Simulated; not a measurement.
# LiBeB: one candidate structure, part 2 of 3

Aim: relax LiBeB from this start, MnNbSi type (P-62m, No. 189), and see where it ends.

DFT PBEsol, scalar-relativistic, plane waves, PAW. The steps go on from the part before.

### 4 A loose first relaxation (candidate A)

input.yaml reads:

```yaml
crystal:
  lattice:
    - [5.2176642206, 0.0, 0.0]
    - [-2.6088321103, 4.5186297634, 0.0]
    - [0.0, 0.0, 3.299554258]
  atoms:
    - { symbol: Li, position: [0.5661313504, 0.0, 0.5] }
    - { symbol: Li, position: [0.4338686496, 0.4338686496, 0.5] }
    - { symbol: Li, position: [0.0, 0.5661313504, 0.5] }
    - { symbol: Be, position: [0.2369396778, 0.0, 0.0] }
    - { symbol: Be, position: [0.7630603222, 0.7630603222, 0.0] }
    - { symbol: Be, position: [0.0, 0.2369396778, 0.0] }
    - { symbol: B, position: [0.3333333333, 0.6666666667, 0.0] }
    - { symbol: B, position: [0.6666666667, 0.3333333333, 0.0] }
    - { symbol: B, position: [0.0, 0.0, 0.5] }
basis:
  ecutwfc: 420
kpoints:
  mp_grid: { grid: [6, 6, 6] }
hamiltonian:
  xc: pbesol
scf:
  occupations: { method: gaussian, width: 0.1 }
  lower_state_search: "off"
output:
  forces: true
  stress: true
  eigenvalues: true
relax:
  adjacent_minimum: "off"
  f_tol: 0.04
  max_steps: 70
  cell: { stress_tol: 0.4 }
```

On the command line:

```console
dft run input.yaml --threads 1 --pin off --max-ram 2560MiB --backend cpu --events-out ev --progress --plain --runs-dir out
```

The program printed:

```text
Warning: RAYON_NUM_THREADS=1 ignored (pool sized by the plan → 1); use --threads N
Engine: dft, aarch64-unknown-linux-gnu
Pseudopotentials: kind: paw
Pseudopotential: Li, paw, valence charge 3, recommended cutoff 420 eV (normal), Li.paw
Pseudopotential: Be, paw, valence charge 2, recommended cutoff 420 eV (normal), Be.paw
Pseudopotential: B, paw, valence charge 3, recommended cutoff 420 eV (normal), B.paw
Functional definition: PBEsol
  exchange = pbesol_x
  correlation = pbesol_c
Crystal: 9 atoms, lattice volume = 77.793 Å³
Basis set: ecut = 420 eV, 1553 PW (Γ), exchange–correlation on 72×72×48 points (8 copies of the dense FFT grid, shifted against one another)
Bands: 21, of which v1, the nominal top of the filled ones, is band 12 counted from 1 (11 counted from 0)
Symmetry: 12 space group operations
Space group: P-62m (ITA 189), of the structure as read, at distance tolerance 4.3e-5 Å
k-points: 28 of 216 (time reversal used)
Non-local potential: Li, projectors of the file, l = 0: 3, l = 1: 2, l = 2: 1
Non-local potential: Be, projectors of the file, l = 0: 2, l = 1: 2, l = 2: 1
Non-local potential: B, projectors of the file, l = 0: 2, l = 1: 2, l = 2: 1
PAW form: soft (Blöchl's): semilocal exchange-correlation on the pseudo side does not see the compensation charge
PAW frozen core: Be, regenerated for the run's functional, and the local potential with it (the file was generated under x = pbe(κ = 0.804, μ = 0.2195149727645171), c = pbe(β = 0.06672455060314922))
PAW frozen core: B, regenerated for the run's functional, and the local potential with it (the file was generated under x = pbe(κ = 0.804, μ = 0.2195149727645171), c = pbe(β = 0.06672455060314922))
PAW one-centre angular grid: Li, 110 points (default); XC on 64 Gauss nodes
PAW one-centre angular grid: Be, 110 points (default); XC on 64 Gauss nodes
PAW one-centre angular grid: B, 110 points (default); XC on 64 Gauss nodes
Initial density: superposition of atomic densities (neutral atoms: chi_scale 0, normalization atom), corrected by the library's trained network
Initial wavefunctions: pseudopotential atomic-orbital guess
Functional: x = pbesol(κ = 0.804, μ = 0.12345679012345678), c = pbesol(β = 0.046)
SCF iter   1: F=—  HF=-1334.926966 eV  |F-HF|=—  |Δ(HF+E_count)|=         —  Δρ=3.62e-3  dr2=1.34e-2  ethr=1.77e-3  ⟨swp⟩=5.9  Hψ=3193  notcnv=0  defer=17
preconditioner: auto → none  [metal: Δε(μ)=0.013 eV  Ē_g=9.023 eV  σ=0.100 eV  W_gap=0.07  n_scr=8 (ndim 8)  ℏωp=17.9 eV  f_vac=0.000  D(μ)=3.56/eV (n_scr^D=32)  sad-step TF]
SCF iter   2: F=—  HF=-1334.922591 eV  |F-HF|=—  |Δ(HF+E_count)|=   4.37e-3  Δρ=2.50e-3  dr2=7.41e-3  ethr=5.59e-5  ⟨swp⟩=1.0  Hψ=812  notcnv=0  defer=31
SCF iter   3: F=—  HF=-1334.921075 eV  |F-HF|=—  |Δ(HF+E_count)|=   1.52e-3  Δρ=1.00e-3  dr2=1.43e-3  ethr=3.09e-5  ⟨swp⟩=2.0  Hψ=746  notcnv=0  defer=31
SCF iter   4: F=—  HF=-1334.920599 eV  |F-HF|=—  |Δ(HF+E_count)|=   4.77e-4  Δρ=1.84e-4  dr2=2.84e-5  ethr=5.95e-6  ⟨swp⟩=2.0  Hψ=724  notcnv=0  defer=31
SCF iter   5: F=—  HF=-1334.920584 eV  |F-HF|=—  |Δ(HF+E_count)|=   1.42e-5  Δρ=3.65e-5  dr2=1.04e-6  ethr=1.18e-7  ⟨swp⟩=2.0  Hψ=748  notcnv=0  defer=31
SCF iter   6: F=-1334.920584 eV  HF=-1334.920584 eV  |F-HF|=4.78e-8  |Δ(HF+E_count)|=   9.37e-9  Δρ=8.76e-6  dr2=7.81e-8  ethr=4.17e-10  ⟨swp⟩=8.3  Hψ=2862  notcnv=0
SCF 1 converged in 6 iterations: F = -1334.920584 eV  dr2 = 7.81e-8
relax step   1: F+E_penalty+E_count = -1334.92058440 eV  Δ(F+E_penalty+E_count) = +0.000e0 eV  max|allowed force component| = 8.141e-2 eV/Å  Δτ_max = 0.0000 Å  P = -0.127 GPa  Ω = 77.793 Å³  (6 SCF iters, dr2 threshold 1.00e-7 eV, accepted)
Crystal: 9 atoms, lattice volume = 77.735 Å³
Basis set: ecut = 420 eV, 1541 PW (Γ), exchange–correlation on 72×72×48 points (8 copies of the dense FFT grid, shifted against one another)
Initial density: handed on by an earlier stage of this run
Initial wavefunctions: those handed on with the density
iter 1 solved again at ethr=1.61e-5 eV; its pass at ethr=3.10e-3 eV (dr2=3.85e-3 eV) is discarded
SCF iter   1: F=—  HF=-1334.925782 eV  |F-HF|=—  |Δ(HF+E_count)|=         —  Δρ=1.29e-3  dr2=3.95e-3  ethr=1.61e-5  ⟨swp⟩=1.7  Hψ=2889  notcnv=0
preconditioner: auto → none  [metal: Δε(μ)=0.021 eV  Ē_g=9.029 eV  σ=0.100 eV  W_gap=0.12  n_scr=8 (ndim 8)  ℏωp=17.9 eV  f_vac=0.000  D(μ)=3.49/eV (n_scr^D=32)]
SCF iter   2: F=—  HF=-1334.925101 eV  |F-HF|=—  |Δ(HF+E_count)|=   6.81e-4  Δρ=3.51e-4  dr2=1.72e-4  ethr=1.61e-5  ⟨swp⟩=1.0  Hψ=589  notcnv=0
SCF iter   3: F=—  HF=-1334.925061 eV  |F-HF|=—  |Δ(HF+E_count)|=   4.02e-5  Δρ=9.55e-5  dr2=6.25e-6  ethr=7.17e-7  ⟨swp⟩=1.4  Hψ=610  notcnv=0
iter 4 did not close the SCF: its close was put off for the readings that it lacked (scf_convergence_deferred on its scf_iter line)
SCF iter   4: F=-1334.925061 eV  HF=-1334.925061 eV  |F-HF|=9.55e-9  |Δ(HF+E_count)|=   6.47e-8  Δρ=1.05e-5  dr2=4.82e-8  ethr=2.60e-8  ⟨swp⟩=2.6  Hψ=834  notcnv=0
iter 5 did not close the SCF: its close was put off for the readings that it lacked (scf_convergence_deferred on its scf_iter line)
SCF iter   5: F=-1334.925061 eV  HF=-1334.925061 eV  |F-HF|=8.83e-10  |Δ(HF+E_count)|=   1.93e-8  Δρ=2.47e-6  dr2=2.19e-9  ethr=2.01e-10  ⟨swp⟩=2.4  Hψ=846  notcnv=0
SCF iter   6: F=-1334.925061 eV  HF=-1334.925061 eV  |F-HF|=1.12e-10  |Δ(HF+E_count)|=   1.29e-9  Δρ=4.62e-7  dr2=2.17e-10  ethr=9.13e-12  ⟨swp⟩=1.0  Hψ=1487  notcnv=0
SCF 2 converged in 6 iterations: F = -1334.925061 eV  dr2 = 2.17e-10
relax step   2: F+E_penalty+E_count = -1334.92506068 eV  Δ(F+E_penalty+E_count) = -4.476e-3 eV  max|allowed force component| = 6.885e-2 eV/Å  Δτ_max = 0.0055 Å  P = -0.085 GPa  Ω = 77.735 Å³  energy of the carried Pulay correction = +2.641e-5 eV  (6 SCF iters, dr2 threshold 9.00e-7 eV, accepted)
Crystal: 9 atoms, lattice volume = 77.687 Å³
iter 1 solved again at ethr=3.92e-5 eV; its pass at ethr=3.10e-3 eV (dr2=9.42e-3 eV) is discarded
SCF iter   1: F=—  HF=-1334.928719 eV  |F-HF|=—  |Δ(HF+E_count)|=         —  Δρ=1.94e-3  dr2=9.64e-3  ethr=3.92e-5  ⟨swp⟩=1.5  Hψ=2900  notcnv=0
preconditioner: auto → none  [metal: Δε(μ)=0.029 eV  Ē_g=9.038 eV  σ=0.100 eV  W_gap=0.16  n_scr=8 (ndim 8)  ℏωp=17.9 eV  f_vac=0.000  D(μ)=3.19/eV (n_scr^D=26)]
SCF iter   2: F=—  HF=-1334.926997 eV  |F-HF|=—  |Δ(HF+E_count)|=   1.72e-3  Δρ=4.89e-4  dr2=3.47e-4  ethr=3.92e-5  ⟨swp⟩=1.0  Hψ=589  notcnv=0
SCF iter   3: F=—  HF=-1334.926926 eV  |F-HF|=—  |Δ(HF+E_count)|=   7.12e-5  Δρ=1.40e-4  dr2=1.35e-5  ethr=1.44e-6  ⟨swp⟩=1.5  Hψ=626  notcnv=0
iter 4 did not close the SCF: its close was put off for the readings that it lacked (scf_convergence_deferred on its scf_iter line)
SCF iter   4: F=-1334.926925 eV  HF=-1334.926925 eV  |F-HF|=1.25e-8  |Δ(HF+E_count)|=   4.23e-7  Δρ=1.67e-5  dr2=1.53e-7  ethr=5.61e-8  ⟨swp⟩=2.5  Hψ=817  notcnv=0
iter 5 did not close the SCF: its close was put off for the readings that it lacked (scf_convergence_deferred on its scf_iter line)
SCF iter   5: F=-1334.926925 eV  HF=-1334.926925 eV  |F-HF|=2.32e-9  |Δ(HF+E_count)|=   2.89e-8  Δρ=4.13e-6  dr2=6.24e-9  ethr=6.38e-10  ⟨swp⟩=2.1  Hψ=829  notcnv=0
SCF iter   6: F=-1334.926925 eV  HF=-1334.926925 eV  |F-HF|=1.93e-11  |Δ(HF+E_count)|=   3.19e-9  Δρ=8.41e-7  dr2=3.81e-10  ethr=2.60e-11  ⟨swp⟩=1.2  Hψ=1595  notcnv=0
SCF 3 converged in 6 iterations: F = -1334.926925 eV  dr2 = 3.81e-10
relax step   3: F+E_penalty+E_count = -1334.92692525 eV  Δ(F+E_penalty+E_count) = -1.865e-3 eV  max|allowed force component| = 1.918e-3 eV/Å  Δτ_max = 0.0078 Å  P = -0.036 GPa  Ω = 77.687 Å³  energy of the carried Pulay correction = +4.860e-5 eV  (6 SCF iters, dr2 threshold 9.00e-7 eV, accepted)
Initial wavefunctions: pseudopotential atomic-orbital guess (no wavefunctions were taken with the density)
iter 1 solved again at ethr=1.79e-6 eV; its pass at ethr=3.10e-3 eV (dr2=4.29e-4 eV) is discarded
SCF iter   1: F=—  HF=-1334.926905 eV  |F-HF|=—  |Δ(HF+E_count)|=         —  Δρ=3.01e-5  dr2=2.83e-8  ethr=1.79e-6  ⟨swp⟩=2.2  Hψ=4359  notcnv=0
eigensolver tolerance schedule: the retry pair's looser diagonalisation over-reported the residual by 15153.71 of it (diagonalisation noise at an unbounded share of the residual, at the tolerance the schedule requests for it); recorded, not acted on — ethr = c·dr2/N_el stays at c = 1.0e-1
preconditioner: auto → none  [metal: Δε(μ)=0.019 eV  Ē_g=9.037 eV  σ=0.100 eV  W_gap=0.11  n_scr=8 (ndim 8)  ℏωp=17.9 eV  f_vac=0.000  D(μ)=3.25/eV (n_scr^D=26)]
SCF iter   2: F=—  HF=-1334.926897 eV  |F-HF|=—  |Δ(HF+E_count)|=   8.12e-6  Δρ=1.51e-5  dr2=7.33e-9  ethr=1.18e-10  ⟨swp⟩=2.5  Hψ=972  notcnv=0
iter 3 did not close the SCF: its close was put off for the readings that it lacked (scf_convergence_deferred on its scf_iter line)
SCF iter   3: F=-1334.926897 eV  HF=-1334.926897 eV  |F-HF|=3.98e-10  |Δ(HF+E_count)|=   1.62e-8  Δρ=1.56e-6  dr2=7.44e-10  ethr=3.05e-11  ⟨swp⟩=2.3  Hψ=925  notcnv=0
iter 4 did not close the SCF: its close was put off for the readings that it lacked (scf_convergence_deferred on its scf_iter line)
SCF iter   4: F=-1334.926897 eV  HF=-1334.926897 eV  |F-HF|=3.59e-11  |Δ(HF+E_count)|=  1.04e-10  Δρ=2.66e-7  dr2=2.56e-11  ethr=3.10e-12  ⟨swp⟩=2.6  Hψ=853  notcnv=0
iter 5 did not close the SCF: its close was put off for the readings that it lacked (scf_convergence_deferred on its scf_iter line)
SCF iter   5: F=-1334.926897 eV  HF=-1334.926897 eV  |F-HF|=8.19e-12  |Δ(HF+E_count)|=  1.96e-11  Δρ=1.34e-7  dr2=6.86e-12  ethr=1.00e-12  ⟨swp⟩=1.0  Hψ=588  notcnv=0
iter 6 did not close the SCF: its close was put off for the readings that it lacked (scf_convergence_deferred on its scf_iter line)
SCF iter   6: F=-1334.926897 eV  HF=-1334.926897 eV  |F-HF|=0.00e0  |Δ(HF+E_count)|=  5.23e-12  Δρ=1.84e-8  dr2=1.74e-13  ethr=1.00e-12  ⟨swp⟩=1.0  Hψ=588  notcnv=0
SCF iter   7: F=-1334.926897 eV  HF=-1334.926897 eV  |F-HF|=0.00e0  |Δ(HF+E_count)|=  2.27e-13  Δρ=5.87e-9  dr2=9.74e-15  ethr=1.00e-12  ⟨swp⟩=1.1  Hψ=1336  notcnv=0
SCF 4 converged in 7 iterations: F = -1334.926897 eV  dr2 = 9.74e-15
relax step   4: F+E_penalty+E_count = -1334.92689716 eV  Δ(F+E_penalty+E_count) = +2.809e-5 eV  max|allowed force component| = 1.914e-3 eV/Å  Δτ_max = 0.0000 Å  P = -0.038 GPa  Ω = 77.687 Å³  stress off target by 4.08e-2 GPa  SCF on the basis re-selected at this cell (its energy is not comparable with the rows above)  (7 SCF iters)
basis re-selected at this cell: Δ(F+E_penalty+E_count) = +2.809e-5 eV, ΔP = -0.002 GPa vs the last step (what re-selecting the basis moved, of the pressure what is left beyond the Pulay correction that the steps carried, after the strain that the cell walked since its last selection, with what the two solves' SCF thresholds leave and, on support functions, any second-order correction that the steps lacked; it is no measure of the basis error at this ecutwfc). This SCF's stress stands 4.08e-2 GPa from its target on what of the cell is left free (relax.cell.stress_tol is 4.00e-1 GPa) and its largest allowed force component is 1.91e-3 eV/Å (relax.f_tol is 4.00e-2 eV/Å): within both
SCF converged after 7 iterations
Free energy (F): -1334.926897 eV
Harris-Foulkes:  -1334.926897 eV  (|F-HF|=0.00e0)
Internal energy: -1334.910665 eV  (E = F + TS)
E sigma→0 (E₀):  -1334.918781 eV
Entropy (-TS):   -0.016232 eV (-1.804 meV/atom)
Fermi energy:    5.899044 eV
--- Per-component energies (eV) ---
  E_band       = -197.121845
  E_kinetic    = 262.961653
  E_local      = -360.137402  (includes V_loc(G=0)·N_el)
  E_nonlocal   = -46.445321
  E_hartree    = 103.876394
  E_xc         = -183.572215
  E_vxc        = -214.140204  (∫ρ·V_xc dr)
  E_paw        = -456.797529  (= ΣΔE_a)
  E_vpaw       = -47.113391  (= ΣTr[D̂ρ^β])
  E_aug_tail   = 0.000032  (compensation charges beyond the density's cutoff)
  E_ewald      = -654.869004
  E_core_change = 0.072727  (= ΣΔE_core)
  E_smearing   = -0.016232  (= −TS)
  E_closure    = -0.000000  (closes the sum)
  Σ components = -1334.926897   (vs F -1334.926897, Δ=0.00e0)
--- Forces (eV/Å), atoms counted from 1 ---
  atom   1  Li    -0.00191372     0.00000000     0.00000000
  atom   2  Li     0.00095686     0.00165733     0.00000000
  atom   3  Li     0.00095686    -0.00165733     0.00000000
  atom   4  Be    -0.00138355     0.00000000     0.00000000
  atom   5  Be     0.00069177     0.00119819    -0.00000000
  atom   6  Be     0.00069177    -0.00119819     0.00000000
  atom   7  B     -0.00000000     0.00000000     0.00000000
  atom   8  B      0.00000000    -0.00000000     0.00000000
  atom   9  B      0.00000000     0.00000000     0.00000000
  max |Σ_I F_I| component: 1.39e-16 eV/Å
--- Stress (GPa, compression-positive) ---
       -0.040765      -0.000000       0.000000
       -0.000000      -0.040765      -0.000000
        0.000000      -0.000000      -0.032281
  P = ⅓ Tr σ = -0.0379 GPa (-0.379 kbar)
--- Band table (eV; the first three rows and the last of 28) ---
  k-point 0: bands = ["-38.0501", "-38.0037", "-38.0037", "-4.2752", "-0.9215", "0.0864", "1.5776", "1.5776", "2.5854", "2.5854", "4.2050", "8.0019", "8.5735", "8.5735", "9.2318", "10.3819", "12.5088", "12.5088", "14.2983", "14.2983", "14.4388"]
  k-point 1: bands = ["-38.0488", "-38.0026", "-38.0026", "-4.0246", "-0.7973", "0.3814", "1.8653", "1.8653", "2.6355", "2.6355", "2.8996", "6.8574", "7.7425", "7.8690", "7.8690", "11.6957", "11.6957", "12.3854", "14.1674", "14.1674", "15.3596"]
  k-point 2: bands = ["-38.0460", "-38.0002", "-38.0002", "-3.3049", "-0.7375", "1.1650", "1.2147", "2.6786", "2.6786", "2.7581", "2.7581", "5.1758", "5.4419", "6.1412", "6.1412", "11.4721", "11.4721", "12.9338", "12.9338", "15.7698", "16.0601"]
  k-point 27: bands = ["-38.0217", "-38.0217", "-37.9995", "-1.1549", "-0.9453", "-0.9453", "-0.6946", "2.4450", "2.4450", "3.4042", "5.1149", "5.1149", "5.8551", "5.8551", "7.8284", "10.6483", "10.6483", "11.3717", "12.9562", "12.9562", "13.0564"]
--- Relaxed structure (3 steps of the walk, 3 accepted, 1 SCFs on fresh bases) ---
  F+E_penalty+E_count = -1334.92689716 eV   max|allowed force component| = 1.914e-3 eV/Å   (the final SCF, on the basis selected at the relaxed cell)
  cell:  # Å, volume = 77.6866 Å³
    - [5.24391748675205, -4.857830098330665e-19, 6.086606297060091e-19]
    - [-2.621958743376025, 4.541365758876723, -3.043303148530042e-19]
    - [3.849057140371303e-19, 2.481028708498451e-34, 3.262150643730081]
  atoms:
    - { symbol: Li, position: [0.5686732725908754, 4.2656084471959724e-20, 0.5] }
    - { symbol: Li, position: [0.4313267274091246, 0.4313267274091246, 0.5] }
    - { symbol: Li, position: [-1.1105900266947062e-16, 0.5686732725908752, 0.5] }
    - { symbol: Be, position: [0.23576451605829818, 4.265608447195978e-20, 3.438566883814584e-20] }
    - { symbol: Be, position: [0.7642354839417017, 0.7642354839417016, -1.7192834419072986e-20] }
    - { symbol: Be, position: [-2.7755575615628914e-17, 0.23576451605829812, -1.719283441907304e-20] }
    - { symbol: B, position: [0.33333333333333326, 0.6666666666666665, -2.477270024363472e-35] }
    - { symbol: B, position: [0.6666666666666666, 0.33333333333333326, 0.0] }
    - { symbol: B, position: [3.9798668625325786e-20, 4.26560844719598e-20, 0.5] }
```

It took 21 s on 1 thread of Arm Neoverse V1, shared host; peak memory 0.33 GiB.

Step by step:

```csv
step,energy from step 1 (eV/cell),largest force component (eV/Å),pressure (GPa),volume (Å³)
1,0.0000,0.0814,-0.13,77.79
2,-0.0045,0.0689,-0.08,77.73
3,-0.0063,0.0019,-0.04,77.69
4,-0.0063,0.0019,-0.04,77.69
```

Step 1 is the start. Step 4 repeats the geometry before it on a plane-wave basis chosen anew for that cell, so its energy need not be comparable with the rows above.

|  | before | after | change |
| --- | --- | --- | --- |
| a (Å) | 5.218 | 5.244 | +0.5 % |
| b (Å) | 5.218 | 5.244 | +0.5 % |
| c (Å) | 3.300 | 3.262 | -1.1 % |
| volume (Å³/atom) | 8.64 | 8.63 | -0.1 % |
| shortest distance (Å) | 2.038 | 2.047 | +0.4 % |
| space group (0.01 Å) | P-62m | P-62m | same |

Forces and stress were held to the start's 12 operations: a distortion of lower symmetry was not tested.

(Part 2 of 3 ends here.)
